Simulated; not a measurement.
# C2H3AlCl3N: a spread of methods and bases

Aim: run C2H3AlCl3N under a spread of inputs, and see what each costs and gives.

Program: an electronic-structure code, Gaussian basis. Level of theory: the settings change from run to run. These are calculated values, not measurements.

### 1 The geometry

The structure was relaxed beforehand with PBE0-D4 in a triple-zeta def2 set.

SMILES `CC#[N+][Al-]([Cl])([Cl])[Cl]`, 10 atoms, charge 0, spin multiplicity 1.

Atoms are counted from 1 here; the program's logs count them from 0.

Bond lengths: C1–C2 1.439 Å, C1–H8 1.091 Å, C1–H9 1.091 Å, C1–H10 1.091 Å, C2–N3 1.142 Å, N3–Al4 1.971 Å, Al4–Cl5 2.107 Å, Al4–Cl6 2.107 Å, Al4–Cl7 2.107 Å. Angles: C2–C1–H8 109.5°, C2–C1–H9 109.5°, C2–C1–H10 109.5°, H8–C1–H9 109.5°, H8–C1–H10 109.5°, H9–C1–H10 109.5°, C1–C2–N3 180.0°, C2–N3–Al4 179.9°, N3–Al4–Cl5 101.3°, N3–Al4–Cl6 101.3°, N3–Al4–Cl7 101.3°, Cl5–Al4–Cl6 116.2°, Cl5–Al4–Cl7 116.2°, Cl6–Al4–Cl7 116.2°.

### 2 LC-wPBE/aug-cc-pVTZ

Set apart from the defaults: high accuracy, the search for lower states set to off.

File in.yaml:

```yaml
crystal:
  periodic: [false, false, false]
  atoms:
    - {symbol: C, position_ang: [0.172711, -1.381508, 1.757079]}
    - {symbol: C, position_ang: [0.066303, -0.496303, 0.627738]}
    - {symbol: N, position_ang: [-0.018008, 0.206014, -0.268361]}
    - {symbol: Al, position_ang: [-0.161634, 1.418103, -1.816300]}
    - {symbol: Cl, position_ang: [1.868479, 1.809453, -2.224729]}
    - {symbol: Cl, position_ang: [-1.270422, 3.010571, -0.994225]}
    - {symbol: Cl, position_ang: [-1.173084, 0.197785, -3.205203]}
    - {symbol: H, position_ang: [0.020777, -2.410782, 1.427715]}
    - {symbol: H, position_ang: [1.164136, -1.284482, 2.202764]}
    - {symbol: H, position_ang: [-0.586059, -1.120151, 2.496622]}
basis:
  gaussian: {orbitals: aug-cc-pVTZ}
hamiltonian: {xc: {name: LC-wPBE}}
accuracy: high
scf: {lower_state_search: off}
output: {forces: true}
```

Run with:

```console
dft run in.yaml --threads 4 --pin off --events-out ev --progress --plain --max-ram 11315MiB
```

The log of the run (excerpt; [...] marks lines left out):

```text
Functional definition: LC-wPBE
  name "LC-wPBE"
  cite "Vydrov & Scuseria, J. Chem. Phys. 125, 234109 (2006) doi:10.1063/1.2409292"
  cite "Heyd & Scuseria, J. Chem. Phys. 120, 7274 (2004) doi:10.1063/1.1668634"
  cite "Ernzerhof & Perdew, J. Chem. Phys. 109, 3313 (1998) doi:10.1063/1.476928"
  cite "Perdew, Burke & Ernzerhof, Phys. Rev. Lett. 77, 3865 (1996) doi:10.1103/PhysRevLett.77.3865"
  parent pbe
[...]
6033 factors; integrals over basis functions are off by at most 1.6e-8 eV
1465 factors; integrals over basis functions are off by at most 3.4e-9 eV
[...]
mean field -47772.48910076 eV, -1755.6065930969 hartree, gradient 7.6e-8 eV, S^2 0.000000; 0 other end points of the search recorded, 0 dependent functions left out
[...]
reference -47772.48910076 eV, -1755.6065930970 hartree; 43, 43 occupied and 364, 364 virtual orbitals, 6033 factors
Total energy: -47772.48910076 eV, -1755.6065930970 hartree
Atom 0 at     0.172711    -1.381508     1.757079 Å, force     0.020838    -0.173229     0.221028 eV/Å
Atom 1 at     0.066303    -0.496303     0.627738 Å, force    -0.062675     0.520745    -0.664329 eV/Å
Atom 2 at    -0.018008     0.206014    -0.268361 Å, force     0.063095    -0.524106     0.668581 eV/Å
Atom 3 at    -0.161634     1.418103    -1.816300 Å, force    -0.006946     0.057150    -0.072906 eV/Å
Atom 4 at     1.868479     1.809453    -2.224729 Å, force    -0.012795     0.010935    -0.014141 eV/Å
Atom 5 at    -1.270422     3.010571    -0.994225 Å, force     0.004433     0.003760    -0.020944 eV/Å
Atom 6 at    -1.173084     0.197785    -3.205203 Å, force     0.004406     0.019586    -0.008717 eV/Å
Atom 7 at     0.020777    -2.410782     1.427715 Å, force     0.010898     0.095269     0.014907 eV/Å
Atom 8 at     1.164136    -1.284482     2.202764 Å, force    -0.083309     0.001351    -0.049762 eV/Å
Atom 9 at    -0.586059    -1.120151     2.496622 Å, force     0.062054    -0.011463    -0.073717 eV/Å
Dipole moment:     0.153948    -1.291544     1.648710 e Å
Checks for a lower state left out: stability, starts, cluster_reference, orbital_swaps, neighbouring_geometries, increment
```

Run time: 67 s. Hardware: 4 threads of Arm Neoverse V2, shared host; peak memory 5.1 GiB.

Largest force 0.852 eV/Å, dipole 10.09 D.

### 3 RPBE/aug-cc-pVTZ

Set apart from the defaults: density fitting with def2-universal-jkfit.

in.yaml, as its differences from that of step 2:

```diff
@@ -14,6 +14,3 @@
 basis:
-  gaussian: {orbitals: aug-cc-pVTZ}
-hamiltonian: {xc: {name: LC-wPBE}}
-accuracy: high
-scf: {lower_state_search: off}
-output: {forces: true}
+  gaussian: {orbitals: aug-cc-pVTZ, fitting: {mean_field: def2-universal-jkfit}}
+hamiltonian: {xc: {name: RPBE}}
```

Launched as before.

The log of the run:

```text
Functional definition: RPBE
  name "RPBE"
  cite "Hammer, Hansen & Nørskov, Phys. Rev. B 59, 7413 (1999) doi:10.1103/PhysRevB.59.7413"
  cite "Perdew, Burke & Ernzerhof, Phys. Rev. Lett. 77, 3865 (1996) doi:10.1103/PhysRevLett.77.3865"
  parameter kappa = 0.804
  parameter beta = 0.06672455060314922
  exchange = rpbe_x(kappa = kappa, mu = beta*pi^2/3)
  correlation = pbe_c(beta = beta)
793 factors; integrals over basis functions are off by at most 9.5e-1 eV
mean field evaluation 1: about -47773.0176 eV, gradient 6.9e1 eV
mean field evaluation 2: about -47758.7764 eV, gradient 1.0e2 eV
mean field evaluation 4: about -47783.0676 eV, gradient 4.8e0 eV
mean field evaluation 8: about -47783.1213 eV, gradient 1.4e-1 eV
mean field evaluation 16: about -47783.1213 eV, gradient 7.1e-5 eV
mean field -47783.12134779 eV, -1755.9973209685 hartree, gradient 7.1e-5 eV, S^2 0.000000; 0 other end points of the search recorded, 0 dependent functions left out
reference -47783.12142042 eV, -1755.9973236374 hartree; 43, 43 occupied and 364, 364 virtual orbitals, 793 factors
Total energy: -47783.12142042 eV, -1755.9973236374 hartree
```

Wall time 6.5 s (4 threads of Arm Neoverse V2, shared host); peak memory 0.91 GiB.

### 4 PBE/aug-cc-pVTZ

Options: coordinates scaled by 0.96.

File in.yaml:

```yaml
crystal:
  periodic: [false, false, false]
  atoms:
    - {symbol: C, position_ang: [0.165802, -1.326247, 1.686796]}
    - {symbol: C, position_ang: [0.063651, -0.476451, 0.602629]}
    - {symbol: N, position_ang: [-0.017288, 0.197773, -0.257627]}
    - {symbol: Al, position_ang: [-0.155169, 1.361379, -1.743648]}
    - {symbol: Cl, position_ang: [1.793740, 1.737075, -2.135740]}
    - {symbol: Cl, position_ang: [-1.219605, 2.890148, -0.954456]}
    - {symbol: Cl, position_ang: [-1.126160, 0.189874, -3.076994]}
    - {symbol: H, position_ang: [0.019946, -2.314350, 1.370607]}
    - {symbol: H, position_ang: [1.117570, -1.233102, 2.114654]}
    - {symbol: H, position_ang: [-0.562617, -1.075345, 2.396757]}
basis:
  gaussian: {orbitals: aug-cc-pVTZ}
hamiltonian: {xc: {name: PBE}}
```

The command is unchanged.

The log of the run:

```text
Functional definition: PBE
  name "PBE"
  cite "Perdew, Burke & Ernzerhof, Phys. Rev. Lett. 77, 3865 (1996) doi:10.1103/PhysRevLett.77.3865"
  parent pbe
  parameter kappa = 0.804
  parameter beta = 0.06672455060314922
  exchange = pbe_x(kappa = kappa, mu = beta*pi^2/3)
  correlation = pbe_c(beta = beta)
2175 factors; their error is unknown
mean field evaluation 1: about -47751.1508 eV, gradient 7.6e1 eV
mean field evaluation 2: about -47738.6891 eV, gradient 1.0e2 eV
mean field evaluation 4: about -47762.9946 eV, gradient 4.7e0 eV
mean field evaluation 8: about -47763.0465 eV, gradient 1.9e-1 eV
mean field evaluation 16: about -47762.9734 eV, gradient 2.4e-4 eV
mean field -47762.97336555 eV, -1755.2568962778 hartree, gradient 3.5e-5 eV, S^2 0.000000; 0 other end points of the search recorded, 0 dependent functions left out
reference -47762.97343953 eV, -1755.2568989966 hartree; 43, 43 occupied and 364, 364 virtual orbitals, 2175 factors
Total energy: -47762.97343953 eV, -1755.2568989966 hartree
```

Run time: 8.5 s. Hardware: 4 threads of Arm Neoverse V2, shared host; peak memory 1 GiB.

### 5 RPA/aug-cc-pVDZ

This run has relativity set to none, correlated electrons set to outside_noble_gas, high accuracy.

File in.yaml:

```yaml
crystal:
  periodic: [false, false, false]
  atoms:
    - {symbol: C, position_ang: [0.172711, -1.381508, 1.757079]}
    - {symbol: C, position_ang: [0.066303, -0.496303, 0.627738]}
    - {symbol: N, position_ang: [-0.018008, 0.206014, -0.268361]}
    - {symbol: Al, position_ang: [-0.161634, 1.418103, -1.816300]}
    - {symbol: Cl, position_ang: [1.868479, 1.809453, -2.224729]}
    - {symbol: Cl, position_ang: [-1.270422, 3.010571, -0.994225]}
    - {symbol: Cl, position_ang: [-1.173084, 0.197785, -3.205203]}
    - {symbol: H, position_ang: [0.020777, -2.410782, 1.427715]}
    - {symbol: H, position_ang: [1.164136, -1.284482, 2.202764]}
    - {symbol: H, position_ang: [-0.586059, -1.120151, 2.496622]}
basis:
  gaussian: {orbitals: aug-cc-pVDZ}
hamiltonian: {xc: {name: r2SCAN}, pseudopotentials: {relativity: none}}
correlation: {method: rpa, electrons: outside_noble_gas}
accuracy: high
```

Same command.

The log of the run (excerpt; [...] marks lines left out):

```text
Functional definition: r2SCAN
  name "r2SCAN"
  cite "Furness, Kaplan, Ning, Perdew & Sun, J. Phys. Chem. Lett. 11, 8208 (2020) doi:10.1021/acs.jpclett.0c02405"
  cite "Furness, Kaplan, Ning, Perdew & Sun, J. Phys. Chem. Lett. 11, 9248 (2020) doi:10.1021/acs.jpclett.0c03077"
  parent r2scan
[...]
4075 factors; integrals over basis functions are off by at most 3.9e-9 eV
[...]
mean field -47779.83477649 eV, -1755.8765417008 hartree, gradient 4.8e-8 eV, S^2 0.000000; 0 other end points of the search recorded, 0 dependent functions left out
23 core orbitals not correlated: weight in the atoms' cores, before any rotation towards them, 1.000 or more for the frozen orbitals, at most 0.000 for the correlated occupied ones
reference -47691.05191006 eV, -1752.6138315388 hartree; 20, 20 occupied and 161, 161 virtual orbitals, 4075 factors
Total energy: -47729.15687725 eV, -1754.0141632544 hartree
```

It took 47 s on 4 threads of Arm Neoverse V2, shared host; peak memory 1.6 GiB.

### 6 wB97X/def2-mTZVPP

Set apart from the defaults: finite nuclei, relativity set to scalar, high accuracy.

in.yaml, as its differences from that of step 5:

```diff
@@ -14,5 +14,4 @@
 basis:
-  gaussian: {orbitals: aug-cc-pVDZ}
-hamiltonian: {xc: {name: r2SCAN}, pseudopotentials: {relativity: none}}
-correlation: {method: rpa, electrons: outside_noble_gas}
+  gaussian: {orbitals: def2-mTZVPP, nuclear_model: gaussian}
+hamiltonian: {xc: {name: wB97X}, pseudopotentials: {relativity: scalar}}
 accuracy: high
```

Same command.

The log of the run (excerpt; [...] marks lines left out):

```text
Functional definition: wB97X
  name "wB97X"
  cite "Chai & Head-Gordon, J. Chem. Phys. 128, 084106 (2008) doi:10.1063/1.2834918"
  cite "Becke, J. Chem. Phys. 107, 8554 (1997) doi:10.1063/1.475007"
[...]
  # The coefficients of nought are those of the uniform gas.
[...]
      + exact_x_lr(omega)
[...]
      + integral(e_c_pw_opposite_spin*poly(b97_u_opposite, 1, cos1, cos2, cos3, cos4))
3505 factors; integrals over basis functions are off by at most 1.1e-7 eV
585 factors; integrals over basis functions are off by at most 2.2e-9 eV
[...]
mean field -47899.54962599 eV, -1760.2759812741 hartree, gradient 8.9e-8 eV, S^2 0.000000; 0 other end points of the search recorded, 0 dependent functions left out
reference -47899.54962242 eV, -1760.2759811432 hartree; 43, 43 occupied and 137, 137 virtual orbitals, 3505 factors
Total energy: -47899.54962242 eV, -1760.2759811432 hartree
Relativity: scalar
```

It took 24 s on 4 threads of Arm Neoverse V2, shared host; peak memory 1.5 GiB.

### 7 B3LYP/aug-cc-pVDZ

This run has unrestricted orbitals, finite nuclei, D4 dispersion.

in.yaml, as its differences from that of step 6:

```diff
@@ -14,4 +14,5 @@
 basis:
-  gaussian: {orbitals: def2-mTZVPP, nuclear_model: gaussian}
-hamiltonian: {xc: {name: wB97X}, pseudopotentials: {relativity: scalar}}
-accuracy: high
+  gaussian: {orbitals: aug-cc-pVDZ, nuclear_model: gaussian}
+magnetization: {spin_polarized: true, initial_magnetization: 0}
+hamiltonian: {xc: {name: B3LYP}, dispersion: d4}
+output: {forces: true}
```

Same command.

The log of the run (excerpt; [...] marks lines left out):

```text
Functional definition: B3LYP
  name "B3LYP"
  cite "Stephens, Devlin, Chabalowski & Frisch, J. Phys. Chem. 98, 11623 (1994) doi:10.1021/j100096a001"
  cite "Becke, Phys. Rev. A 38, 3098 (1988) doi:10.1103/PhysRevA.38.3098"
  cite "Lee, Yang & Parr, Phys. Rev. B 37, 785 (1988) doi:10.1103/PhysRevB.37.785"
  cite "Vosko, Wilk & Nusair, Can. J. Phys. 58, 1200 (1980) doi:10.1139/p80-159"
[...]
2030 factors; integrals over basis functions are off by at most 6.5e-4 eV
[...]
mean field -47786.60047332 eV, -1756.1251764735 hartree, gradient 3.8e-5 eV, S^2 0.000000; 0 other end points of the search recorded, 0 dependent functions left out
[...]
reference -47786.60082640 eV, -1756.1251894489 hartree; 43, 43 occupied and 161, 161 virtual orbitals, 2030 factors
Total energy: -47787.11101300 eV, -1756.1439384604 hartree
Atom 0 at     0.172711    -1.381508     1.757079 Å, force     0.013459    -0.111814     0.142683 eV/Å
Atom 1 at     0.066303    -0.496303     0.627738 Å, force     0.067193    -0.561599     0.716702 eV/Å
Atom 2 at    -0.018008     0.206014    -0.268361 Å, force    -0.079163     0.660140    -0.842318 eV/Å
Atom 3 at    -0.161634     1.418103    -1.816300 Å, force    -0.000604     0.002130    -0.002624 eV/Å
Atom 4 at     1.868479     1.809453    -2.224729 Å, force     0.575815     0.093891    -0.094030 eV/Å
Atom 5 at    -1.270422     3.010571    -0.994225 Å, force    -0.311441     0.433129     0.253927 eV/Å
Atom 6 at    -1.173084     0.197785    -3.205203 Å, force    -0.283707    -0.361728    -0.371046 eV/Å
Atom 7 at     0.020777    -2.410782     1.427715 Å, force    -0.030517    -0.215830    -0.059862 eV/Å
Atom 8 at     1.164136    -1.284482     2.202764 Å, force     0.203090     0.013895     0.098269 eV/Å
Atom 9 at    -0.586059    -1.120151     2.496622 Å, force    -0.154125     0.047785     0.158299 eV/Å
Dipole moment:     0.151041    -1.267036     1.617415 e Å
```

It took 12 s on 4 threads of Arm Neoverse V2, shared host; peak memory 1 GiB.

Largest force 1.073 eV/Å, dipole 9.90 D, ⟨S²⟩ 0.000.

### 8 SVWN5/def2-TZVPP

Options: coordinates scaled by 1.12, relativity set to none.

File in.yaml:

```yaml
crystal:
  periodic: [false, false, false]
  atoms:
    - {symbol: C, position_ang: [0.193436, -1.547288, 1.967928]}
    - {symbol: C, position_ang: [0.074259, -0.555859, 0.703067]}
    - {symbol: N, position_ang: [-0.020169, 0.230735, -0.300564]}
    - {symbol: Al, position_ang: [-0.181030, 1.588275, -2.034256]}
    - {symbol: Cl, position_ang: [2.092697, 2.026588, -2.491696]}
    - {symbol: Cl, position_ang: [-1.422873, 3.371839, -1.113532]}
    - {symbol: Cl, position_ang: [-1.313854, 0.221519, -3.589827]}
    - {symbol: H, position_ang: [0.023270, -2.700075, 1.599041]}
    - {symbol: H, position_ang: [1.303832, -1.438619, 2.467096]}
    - {symbol: H, position_ang: [-0.656386, -1.254570, 2.796216]}
basis:
  gaussian: {orbitals: def2-TZVPP}
hamiltonian: {xc: {name: SVWN5}, pseudopotentials: {relativity: none}}
output: {forces: true}
```

Same command.

The log of the run (excerpt; [...] marks lines left out):

```text
Functional definition: SVWN5
  name "SVWN5"
  cite "Dirac, Proc. Camb. Phil. Soc. 26, 376 (1930) doi:10.1017/S0305004100016108"
  cite "Slater, Phys. Rev. 81, 385 (1951) doi:10.1103/PhysRev.81.385"
  cite "Vosko, Wilk & Nusair, Can. J. Phys. 58, 1200 (1980) doi:10.1139/p80-159"
[...]
1843 factors; their error is unknown
[...]
mean field -47602.72014582 eV, -1749.3676990761 hartree, gradient 3.6e-5 eV, S^2 0.000000; 0 other end points of the search recorded, 0 dependent functions left out
[...]
reference -47602.72019483 eV, -1749.3677008772 hartree; 43, 43 occupied and 260, 260 virtual orbitals, 1843 factors
Total energy: -47602.72019483 eV, -1749.3677008772 hartree
Atom 0 at     0.193436    -1.547288     1.967928 Å, force    -0.064928     0.541605    -0.691072 eV/Å
Atom 1 at     0.074259    -0.555859     0.703067 Å, force    -0.465718     3.884886    -4.957311 eV/Å
Atom 2 at    -0.020169     0.230735    -0.300564 Å, force     0.671979    -5.586662     7.127148 eV/Å
Atom 3 at    -0.181030     1.588275    -2.034256 Å, force    -0.019303     0.164664    -0.210397 eV/Å
Atom 4 at     2.092697     2.026588    -2.491696 Å, force    -2.532747    -0.533951     0.567881 eV/Å
Atom 5 at    -1.422873     3.371839    -1.113532 Å, force     1.391507    -2.035915    -0.970646 eV/Å
Atom 6 at    -1.313854     0.221519    -3.589827 Å, force     1.270047     1.480865     1.793622 eV/Å
Atom 7 at     0.023270    -2.700075     1.599041 Å, force     0.377131     2.771724     0.698156 eV/Å
Atom 8 at     1.303832    -1.438619     2.467096 Å, force    -2.569942    -0.132024    -1.300033 eV/Å
Atom 9 at    -0.656386    -1.254570     2.796216 Å, force     1.941975    -0.555192    -2.057348 eV/Å
Dipole moment:     0.163313    -1.369392     1.748021 e Å
```

It took 2.4 s on 4 threads of Arm Neoverse V2, shared host; peak memory 0.49 GiB.

Largest force 9.081 eV/Å, dipole 10.69 D.

### 9 B3LYP5/def2-TZVPD

Options: charge +1, multiplicity 2.

File in.yaml:

```yaml
crystal:
  periodic: [false, false, false]
  atoms:
    - {symbol: C, position_ang: [0.172711, -1.381508, 1.757079]}
    - {symbol: C, position_ang: [0.066303, -0.496303, 0.627738]}
    - {symbol: N, position_ang: [-0.018008, 0.206014, -0.268361]}
    - {symbol: Al, position_ang: [-0.161634, 1.418103, -1.816300]}
    - {symbol: Cl, position_ang: [1.868479, 1.809453, -2.224729]}
    - {symbol: Cl, position_ang: [-1.270422, 3.010571, -0.994225]}
    - {symbol: Cl, position_ang: [-1.173084, 0.197785, -3.205203]}
    - {symbol: H, position_ang: [0.020777, -2.410782, 1.427715]}
    - {symbol: H, position_ang: [1.164136, -1.284482, 2.202764]}
    - {symbol: H, position_ang: [-0.586059, -1.120151, 2.496622]}
basis:
  gaussian: {orbitals: def2-TZVPD}
total_charge: 1
magnetization: {spin_polarized: true, initial_magnetization: 1}
hamiltonian: {xc: {name: B3LYP5}}
```

Same command.

The log of the run (excerpt; [...] marks lines left out):

```text
Functional definition: B3LYP5
  name "B3LYP5"
  cite "Stephens, Devlin, Chabalowski & Frisch, J. Phys. Chem. 98, 11623 (1994) doi:10.1021/j100096a001"
  cite "Becke, Phys. Rev. A 38, 3098 (1988) doi:10.1103/PhysRevA.38.3098"
  cite "Lee, Yang & Parr, Phys. Rev. B 37, 785 (1988) doi:10.1103/PhysRevB.37.785"
  cite "Vosko, Wilk & Nusair, Can. J. Phys. 58, 1200 (1980) doi:10.1139/p80-159"
[...]
1848 factors; their error is unknown
[...]
mean field -47770.14018598 eV, -1755.5202720709 hartree, gradient 1.1e-5 eV, S^2 0.754988; 8 other end points of the search recorded, 0 dependent functions left out
reference -47770.14054794 eV, -1755.5202853724 hartree; 43, 42 occupied and 276, 277 virtual orbitals, 1848 factors
Total energy: -47770.14054794 eV, -1755.5202853724 hartree
```

It took 67 s on 4 threads of Arm Neoverse V2, shared host; peak memory 2 GiB.

⟨S²⟩ 0.755.

### 10 All runs side by side

| level | charge | multiplicity | geometry | functions | energy (eV) | time |
| --- | --- | --- | --- | --- | --- | --- |
| LC-wPBE/aug-cc-pVTZ | 0 | 1 | relaxed | 407 | -47772.489 | 67 s |
| RPBE/aug-cc-pVTZ | 0 | 1 | relaxed | 407 | -47783.121 | 6.5 s |
| PBE/aug-cc-pVTZ | 0 | 1 | scaled | 407 | -47762.973 | 8.5 s |
| RPA/aug-cc-pVDZ | 0 | 1 | relaxed | 204 | -47729.157 | 47 s |
| wB97X/def2-mTZVPP | 0 | 1 | relaxed | 180 | -47899.550 | 24 s |
| B3LYP/aug-cc-pVDZ | 0 | 1 | relaxed | 204 | -47787.111 | 12 s |
| SVWN5/def2-TZVPP | 0 | 1 | scaled | 303 | -47602.720 | 2.4 s |
| B3LYP5/def2-TZVPD | 1 | 2 | relaxed | 319 | -47770.141 | 67 s |

### 11 What came out

| quantity | value |
| --- | --- |
| runs | 8 |
| quickest | SVWN5/def2-TZVPP, 2.4 s |
| slowest | LC-wPBE/aug-cc-pVTZ, 67 s |
| spread of total energies, same state and geometry | 170.4 eV |
| dipole, same state and geometry | 9.90 to 10.09 D |

**Reading.** LC-wPBE/aug-cc-pVTZ took 28 times as long as SVWN5/def2-TZVPP. The jobs differ in tasks and options as well as level. The totals spread over 170 eV; they can't be compared across methods or bases. Some of these runs are scalar-relativistic and others not, which shifts the totals of all-electron atoms past neon by several eV an atom and more; core potentials, where a basis has them, take the core out of the total altogether. At the PBE0-D4/def2-TZVP geometry and in the same state, the sound runs without point charges leave forces up to 1.07 eV/Å (B3LYP/aug-cc-pVDZ), against 9.1 eV/Å where the atoms were moved.
